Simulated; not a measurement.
# InH3 (triplet): correlated methods under varied settings at scale of all distances = 1.720

What do other methods and options give for InH3 (triplet) at this geometry, and how long do they take?

Method: the settings change from run to run; program: unnamed code, Gaussian basis.

12 further runs of the same task are left out: 4 for a known fault of the program, 6 that didn't finish, 2 set aside as unsound or not needed.

## 1. The system

The geometry derives from a PBE0/def2-TZVP stationary point (not a proven minimum). All distances are scaled together. No spin-orbit coupling is included. Elements past krypton take def2 core potentials.

4 atoms, charge 0, spin multiplicity 3.

Atoms are counted from 1 here; the program's logs count them from 0.

No contacts short enough for the rule that draws bonds.

## 2. HF/def2-SVP

Contents of in.yaml:

```yaml
crystal:
  periodic: [false, false, false]
  atoms:
    - {symbol: In, position_ang: [0.000000, 0.029298, -0.066147]}
    - {symbol: H, position_ang: [0.000000, -2.969264, -0.475807]}
    - {symbol: H, position_ang: [0.661417, -0.184109, 4.005444]}
    - {symbol: H, position_ang: [-0.661417, -0.184109, 4.005444]}
basis:
  gaussian: {orbitals: def2-SVP}
magnetization: {spin_polarized: true, initial_magnetization: 2}
hamiltonian: {xc: hf}
accuracy: high
output: {forces: true, orbitals: {seedname: orbitals}}
```

Run with:

```sh
> dft run in.yaml --threads 1 --pin off --events-out ev --progress --plain --max-ram 2393MiB
```

What it wrote (excerpt; [...] marks lines left out):

```text
Functional definition: HF
  name "HF"
  cite "Fock, Z. Phys. 61, 126 (1930) doi:10.1007/BF01340294"
  parent pbe
[...]
880 factors; integrals over basis functions are off by at most 2.6e-9 eV
[...]
mean field -5190.44965965 eV, -190.7455067791 hartree, gradient 3.0e-8 eV, S^2 2.295698; 10 other end points of the search recorded, 0 dependent functions left out
[...]
reference -5190.44965965 eV, -190.7455067791 hartree; 13, 11 occupied and 28, 30 virtual orbitals, 880 factors
WARN: the results are in doubt because the forces break the atoms' symmetry
Total energy: -5190.44965965 eV, -190.7455067791 hartree
Atom 0 at     0.000000     0.029298    -0.066147 Å, force    -0.001168     0.024899     0.013128 eV/Å
Atom 1 at     0.000000    -2.969264    -0.475807 Å, force     0.000016    -0.025322    -0.003337 eV/Å
Atom 2 at     0.661417    -0.184109     4.005444 Å, force    -3.805110    -0.000012    -0.001356 eV/Å
Atom 3 at    -0.661417    -0.184109     4.005444 Å, force     3.806261     0.000434    -0.008435 eV/Å
Dipole moment:    -0.002730    -0.013457     0.011070 e Å
In doubt: the forces break the atoms' symmetry
```

Run time: 2 s. Hardware: 1 thread of Arm Neoverse V2, shared host.

From the report: ⟨S²⟩ of the determinant 2.296 (pure triplet: 2.00). The program marks this result as in doubt; its last lines say why.

## 3. NEVPT2(6,6)/def2-SVP

Changes to in.yaml since step 2:

```diff
@@ -9,5 +9,3 @@
   gaussian: {orbitals: def2-SVP}
-magnetization: {spin_polarized: true, initial_magnetization: 2}
-hamiltonian: {xc: hf}
-accuracy: high
-output: {forces: true, orbitals: {seedname: orbitals}}
+magnetization: {spin_polarized: false, initial_magnetization: 2}
+correlation: {method: sc_nevpt2, electrons: valence, active_space: {window: {electrons: 6, orbitals: 6}, states: [{multiplicity: 3, weights: [1, 0.5, 1, 1]}]}}
```

Launched as before.

What it wrote (excerpt; [...] marks lines left out):

```text
Functional definition: HF
  name "HF"
  cite "Fock, Z. Phys. 61, 126 (1930) doi:10.1007/BF01340294"
  parent pbe
[...]
833 factors; integrals over basis functions are off by at most 2.2e-7 eV
[...]
mean field -5190.27922151 eV, -190.7392432928 hartree, gradient 2.6e-6 eV, S^2 2.000000; 13 other end points of the search recorded, 0 dependent functions left out
reference -5190.27922151 eV, -190.7392432928 hartree; 13, 11 occupied and 28, 30 virtual orbitals, 833 factors
state -5191.54271101 eV, -190.7856756754 hartree
state -5191.00273019 eV, -190.7658317466 hartree
state -5188.87012070 eV, -190.6874597932 hartree
state -5188.59256889 eV, -190.6772599522 hartree
state -5191.54271101 eV, -190.7856756754 hartree; corrected -5193.06156495 eV, -190.8414925284 hartree
state -5191.00273019 eV, -190.7658317466 hartree; corrected -5192.58192992 eV, -190.8238662661 hartree
[...]
state -5187.74671380 eV, -190.6461753511 hartree
state -5190.66787262 eV, -190.7535259576 hartree; corrected -5192.61000439 eV, -190.8248979838 hartree
state -5190.53442124 eV, -190.7486217098 hartree; corrected -5192.50800853 eV, -190.8211497053 hartree
state -5190.20766119 eV, -190.7366134998 hartree; corrected -5192.15873735 eV, -190.8083142262 hartree
state -5187.74671380 eV, -190.6461753511 hartree; corrected -5189.36636936 eV, -190.7056965950 hartree
state -5190.66787262 eV, -190.7535259576 hartree; corrected -5192.61000439 eV, -190.8248979838 hartree
state -5190.53442124 eV, -190.7486217098 hartree; corrected -5192.50800853 eV, -190.8211497053 hartree
state -5190.20766119 eV, -190.7366134998 hartree; corrected -5192.15873735 eV, -190.8083142262 hartree
state -5187.74671380 eV, -190.6461753511 hartree; corrected -5189.36636936 eV, -190.7056965950 hartree
WARN: the results are in doubt because another end's mean lies 0.176 eV lower, and its corrected mean 0.287 eV higher
Total energy: -5191.53974725 eV, -190.7855667593 hartree
In doubt: another end's mean lies 0.176 eV lower, and its corrected mean 0.287 eV higher
```

Wall time 4 s (1 thread of Arm Neoverse V2, shared host).

From the report: 200 determinants; active occupations (of the averaged states) 2.00, 1.68, 1.08, 0.59, 0.49, 0.16. Mind the lines of doubt at the end of the log.

## 4. MRCISD+Q(2,5)/def2-SVP

Changes to in.yaml since step 3:

```diff
@@ -10,2 +10,2 @@
 magnetization: {spin_polarized: false, initial_magnetization: 2}
-correlation: {method: sc_nevpt2, electrons: valence, active_space: {window: {electrons: 6, orbitals: 6}, states: [{multiplicity: 3, weights: [1, 0.5, 1, 1]}]}}
+correlation: {method: fic_mrcisd_q, electrons: outside_noble_gas, active_space: {window: {electrons: 2, orbitals: 5}, states: [{multiplicity: 3, weights: [1, 1]}]}}
```

Same command.

What it wrote (excerpt; [...] marks lines left out):

```text
Functional definition: HF
  name "HF"
  cite "Fock, Z. Phys. 61, 126 (1930) doi:10.1007/BF01340294"
  parent pbe
[...]
833 factors; integrals over basis functions are off by at most 2.2e-7 eV
[...]
mean field -5190.27922151 eV, -190.7392432928 hartree, gradient 2.6e-6 eV, S^2 2.000000; 13 other end points of the search recorded, 0 dependent functions left out
reference -5190.27922151 eV, -190.7392432928 hartree; 13, 11 occupied and 28, 30 virtual orbitals, 833 factors
state -5190.27711701 eV, -190.7391659539 hartree
state -5190.18045785 eV, -190.7356137952 hartree
contracted CI cycle   1: correlation 0.00000000 eV, 0.0000000000 hartree, residual 8.78e0 eV
contracted CI cycle   2: correlation -2.14808221 eV, -0.0789405653 hartree, residual 2.62e0 eV
contracted CI cycle   3: correlation -2.34042750 eV, -0.0860091243 hartree, residual 7.51e-1 eV
contracted CI cycle   4: correlation -2.35438757 eV, -0.0865221475 hartree, residual 2.45e-1 eV
[...]
contracted CI cycle   4: correlation -2.36966376 eV, -0.0870835370 hartree, residual 2.81e-1 eV
contracted CI cycle   5: correlation -2.37138264 eV, -0.0871467046 hartree, residual 9.40e-2 eV
contracted CI cycle   6: correlation -2.37161914 eV, -0.0871553959 hartree, residual 4.99e-2 eV
contracted CI cycle   7: correlation -2.37168616 eV, -0.0871578587 hartree, residual 1.77e-2 eV
contracted CI cycle   8: correlation -2.37169699 eV, -0.0871582566 hartree, residual 6.56e-3 eV
contracted CI cycle   9: correlation -2.37169830 eV, -0.0871583049 hartree, residual 2.63e-3 eV
contracted CI cycle  10: correlation -2.37169854 eV, -0.0871583136 hartree, residual 1.34e-3 eV
contracted CI cycle  11: correlation -2.37169858 eV, -0.0871583152 hartree, residual 5.22e-4 eV
contracted CI cycle  12: correlation -2.37169859 eV, -0.0871583154 hartree, residual 1.83e-4 eV
state -5190.18045785 eV, -190.7356137952 hartree; corrected -5192.80903145 eV, -190.8322120936 hartree
WARN: 2 active orbitals are nearly empty or full. The corrections depend on them more than the energy does, and are more stable in an active space without them
Total energy: -5192.84703622 eV, -190.8336087429 hartree
```

It took 15 s on 1 thread of Arm Neoverse V2, shared host.

From the report: 25 determinants; active occupations (of the averaged states) 1.00, 0.50, 0.50, 0.00, 0.00. 

## 5. CCSDT(Q) on ROHF/def2-SVP

Changes to in.yaml since step 4:

```diff
@@ -10,2 +10,4 @@
 magnetization: {spin_polarized: false, initial_magnetization: 2}
-correlation: {method: fic_mrcisd_q, electrons: outside_noble_gas, active_space: {window: {electrons: 2, orbitals: 5}, states: [{multiplicity: 3, weights: [1, 1]}]}}
+correlation: {method: ccsdt_q, electrons: outside_noble_gas}
+scf: {lower_state_search: off}
+output: {forces: true}
```

Same command.

What it wrote (excerpt; [...] marks lines left out):

```text
Functional definition: HF
  name "HF"
  cite "Fock, Z. Phys. 61, 126 (1930) doi:10.1007/BF01340294"
  parent pbe
[...]
833 factors; integrals over basis functions are off by at most 2.2e-7 eV
[...]
mean field -5190.27922151 eV, -190.7392432928 hartree, gradient 2.6e-6 eV, S^2 2.000000; 0 other end points of the search recorded, 0 dependent functions left out
9 core orbitals not correlated: weight in the atoms' cores, before any rotation towards them, 1.000 or more for the frozen orbitals, at most 0.000 for the correlated occupied ones
reference -5190.27922151 eV, -190.7392432928 hartree; 4, 2 occupied and 28, 30 virtual orbitals, 833 factors
second order -1.61514725 eV of doubles, -0.04165666 eV of singles
cycle   1  -2.13335942 eV  change   -4.8e-1 eV  update   8.0e-2
[...]
cycle  25  -2.50596897 eV  change    1.7e-8 eV  update   3.0e-8
perturbative correction -0.00014887 eV, -0.0000054708 hartree
[...]
Total energy: -5192.78533935 eV, -190.8313414247 hartree
Atom 0 at     0.000000     0.029298    -0.066147 Å, force    -0.000000    -0.032885     0.020386 eV/Å
Atom 1 at     0.000000    -2.969264    -0.475807 Å, force    -0.000000     0.031951     0.004897 eV/Å
Atom 2 at     0.661417    -0.184109     4.005444 Å, force    -4.221662     0.000467    -0.012641 eV/Å
Atom 3 at    -0.661417    -0.184109     4.005444 Å, force     4.221662     0.000467    -0.012641 eV/Å
Dipole moment:     0.000000    -0.010746     0.008332 e Å
Checks for a lower state left out: starts, cluster_reference, orbital_swaps, neighbouring_geometries, increment
```

It took 31 s on 1 thread of Arm Neoverse V2, shared host; peak memory 0.46 GiB.

From the report: correlation -2.5061 eV; T1 0.022; largest double amplitude 0.17.

## 6. CCSD(T) on UHF/def2-SVP

Changes to in.yaml since step 5:

```diff
@@ -9,5 +9,4 @@
   gaussian: {orbitals: def2-SVP}
-magnetization: {spin_polarized: false, initial_magnetization: 2}
-correlation: {method: ccsdt_q, electrons: outside_noble_gas}
-scf: {lower_state_search: off}
-output: {forces: true}
+magnetization: {spin_polarized: true, initial_magnetization: 2}
+hamiltonian: {pseudopotentials: {relativity: none}}
+correlation: {method: ccsd_t, electrons: all}
```

Launched as before.

What it wrote (excerpt; [...] marks lines left out):

```text
Functional definition: HF
  name "HF"
  cite "Fock, Z. Phys. 61, 126 (1930) doi:10.1007/BF01340294"
  parent pbe
[...]
497 factors; integrals over basis functions are off by at most 3.1e-4 eV
[...]
mean field -5190.44961646 eV, -190.7455051919 hartree, gradient 1.5e-6 eV, S^2 2.295693; 28 other end points of the search recorded, 0 dependent functions left out
determinant -5190.44961646 eV, -190.7455051919 hartree, with singles and doubles -5193.88577196 eV, -190.8717815773 hartree
determinant -5190.36965710 eV, -190.7425667393 hartree, with singles and doubles -5193.80612974 eV, -190.8688547799 hartree
determinant -5190.25757829 eV, -190.7384479192 hartree, with singles and doubles -5193.83242053 eV, -190.8698209485 hartree
determinant -5189.99738573 eV, -190.7288860191 hartree, with singles and doubles -5193.45008476 eV, -190.8557703680 hartree
[...]
determinant -5190.25757829 eV, -190.7384479192 hartree, with singles and doubles -5193.81165754 eV, -190.8690579226 hartree
determinant -5189.99738573 eV, -190.7288860191 hartree, with singles and doubles -5193.45376701 eV, -190.8559056882 hartree
determinant -5189.89889312 eV, -190.7252664822 hartree, with singles and doubles -5193.45377994 eV, -190.8559061634 hartree
determinant -5190.35566354 eV, -190.7420524858 hartree, with singles and doubles -5193.88913932 eV, -190.8719053256 hartree
determinant -5190.35566354 eV, -190.7420524858 hartree, with singles and doubles -5193.88924895 eV, -190.8719093543 hartree
reference -5190.35566354 eV, -190.7420524858 hartree; 13, 11 occupied and 28, 30 virtual orbitals, 497 factors
second order -2.67521104 eV of doubles, -0.00000000 eV of singles
cycle   1  -3.53357988 eV  change    5.5e-6 eV  update   1.9e-6
perturbative correction -0.06632008 eV, -0.0024372179 hartree
Total energy: -5193.95556350 eV, -190.8743463691 hartree
```

It took 36 s on 1 thread of Arm Neoverse V2, shared host.

From the report: ⟨S²⟩ of the determinant 2.013 (pure triplet: 2.00); correlation -3.5999 eV; T1 0.009; largest double amplitude 0.16.

## 7. BCCD on UHF/def2-SVP

Changes to in.yaml since step 6:

```diff
@@ -10,3 +10,4 @@
 magnetization: {spin_polarized: true, initial_magnetization: 2}
-hamiltonian: {pseudopotentials: {relativity: none}}
-correlation: {method: ccsd_t, electrons: all}
+correlation: {method: bccd, electrons: valence, diis_vectors: 4}
+accuracy: high
+output: {forces: true}
```

The command is unchanged.

What it wrote (excerpt; [...] marks lines left out):

```text
Functional definition: HF
  name "HF"
  cite "Fock, Z. Phys. 61, 126 (1930) doi:10.1007/BF01340294"
  parent pbe
[...]
880 factors; integrals over basis functions are off by at most 2.6e-9 eV
[...]
mean field -5190.44965965 eV, -190.7455067791 hartree, gradient 3.0e-8 eV, S^2 2.295698; 28 other end points of the search recorded, 0 dependent functions left out
determinant -5190.44965965 eV, -190.7455067791 hartree, with singles and doubles -5193.50172114 eV, -190.8576679702 hartree
determinant -5190.36971232 eV, -190.7425687686 hartree, with singles and doubles -5193.42236247 eV, -190.8547515927 hartree
determinant -5190.25763111 eV, -190.7384498604 hartree, with singles and doubles -5193.44732282 eV, -190.8556688686 hartree
determinant -5189.99744955 eV, -190.7288883644 hartree, with singles and doubles -5193.06609010 eV, -190.8416588245 hartree
[...]
4 core orbitals not correlated: weight in the atoms' cores, before any rotation towards them, 1.000 or more for the frozen orbitals, at most 0.000 for the correlated occupied ones
reference -5190.44965965 eV, -190.7455067791 hartree; 9, 7 occupied and 28, 30 virtual orbitals, 880 factors
second order -1.91008831 eV of doubles, -0.00000000 eV of singles
cycle   1  -3.14329105 eV  change   -9.8e-2 eV  update   3.7e-2
[...]
cycle  94  -3.03953831 eV  change  -9.6e-10 eV  update   2.0e-9
[...]
Total energy: -5193.48919797 eV, -190.8572077518 hartree
Atom 0 at     0.000000     0.029298    -0.066147 Å, force     0.000000    -0.030346     0.019286 eV/Å
Atom 1 at     0.000000    -2.969264    -0.475807 Å, force     0.000000     0.029516     0.004607 eV/Å
Atom 2 at     0.661417    -0.184109     4.005444 Å, force    -4.225139     0.000415    -0.011948 eV/Å
Atom 3 at    -0.661417    -0.184109     4.005444 Å, force     4.225139     0.000415    -0.011944 eV/Å
Dipole moment:     0.000000    -0.013035     0.008926 e Å
```

Wall time 46 s (1 thread of Arm Neoverse V2, shared host); peak memory 0.28 GiB.

From the report: ⟨S²⟩ of the determinant 2.296 (pure triplet: 2.00); correlation -3.0395 eV; largest double amplitude 0.17.

## 8. The runs in one table

Where basis and cores are those of an earlier FCI/def2-SVP run (-5192.7849 eV), and the state is the same kind, the miss against it is given. † marks a result that the program doubts.

```csv
level,correlated,functions,energy (eV),from FCI (meV),time
HF/def2-SVP †,,41,-5190.4497,2335.3,2 s
"NEVPT2(6,6)/def2-SVP (mean of several states) †",valence,41,-5191.5397,,4 s
"MRCISD+Q(2,5)/def2-SVP (mean of several states) †",outside noble gas,41,-5192.8470,,15 s
CCSDT(Q) on ROHF/def2-SVP,outside noble gas,41,-5192.7853,-0.4,31 s
CCSD(T) on UHF/def2-SVP,all,41,-5193.9556,,36 s
BCCD on UHF/def2-SVP,valence,41,-5193.4892,,46 s
```

## 9. Summary of results

| quantity | value |
| --- | --- |
| runs | 6 |
| quickest | HF/def2-SVP †, 2 s |
| slowest | BCCD on UHF/def2-SVP, 46 s |

In words: Total energies in different bases, with other cores or another treatment of relativity can't be set against each other. BCCD on UHF/def2-SVP took 23 times as long as HF/def2-SVP †; the jobs differ in more than the method. Hartree-Fock, CASSCF and CASCI lack dynamic correlation by design.
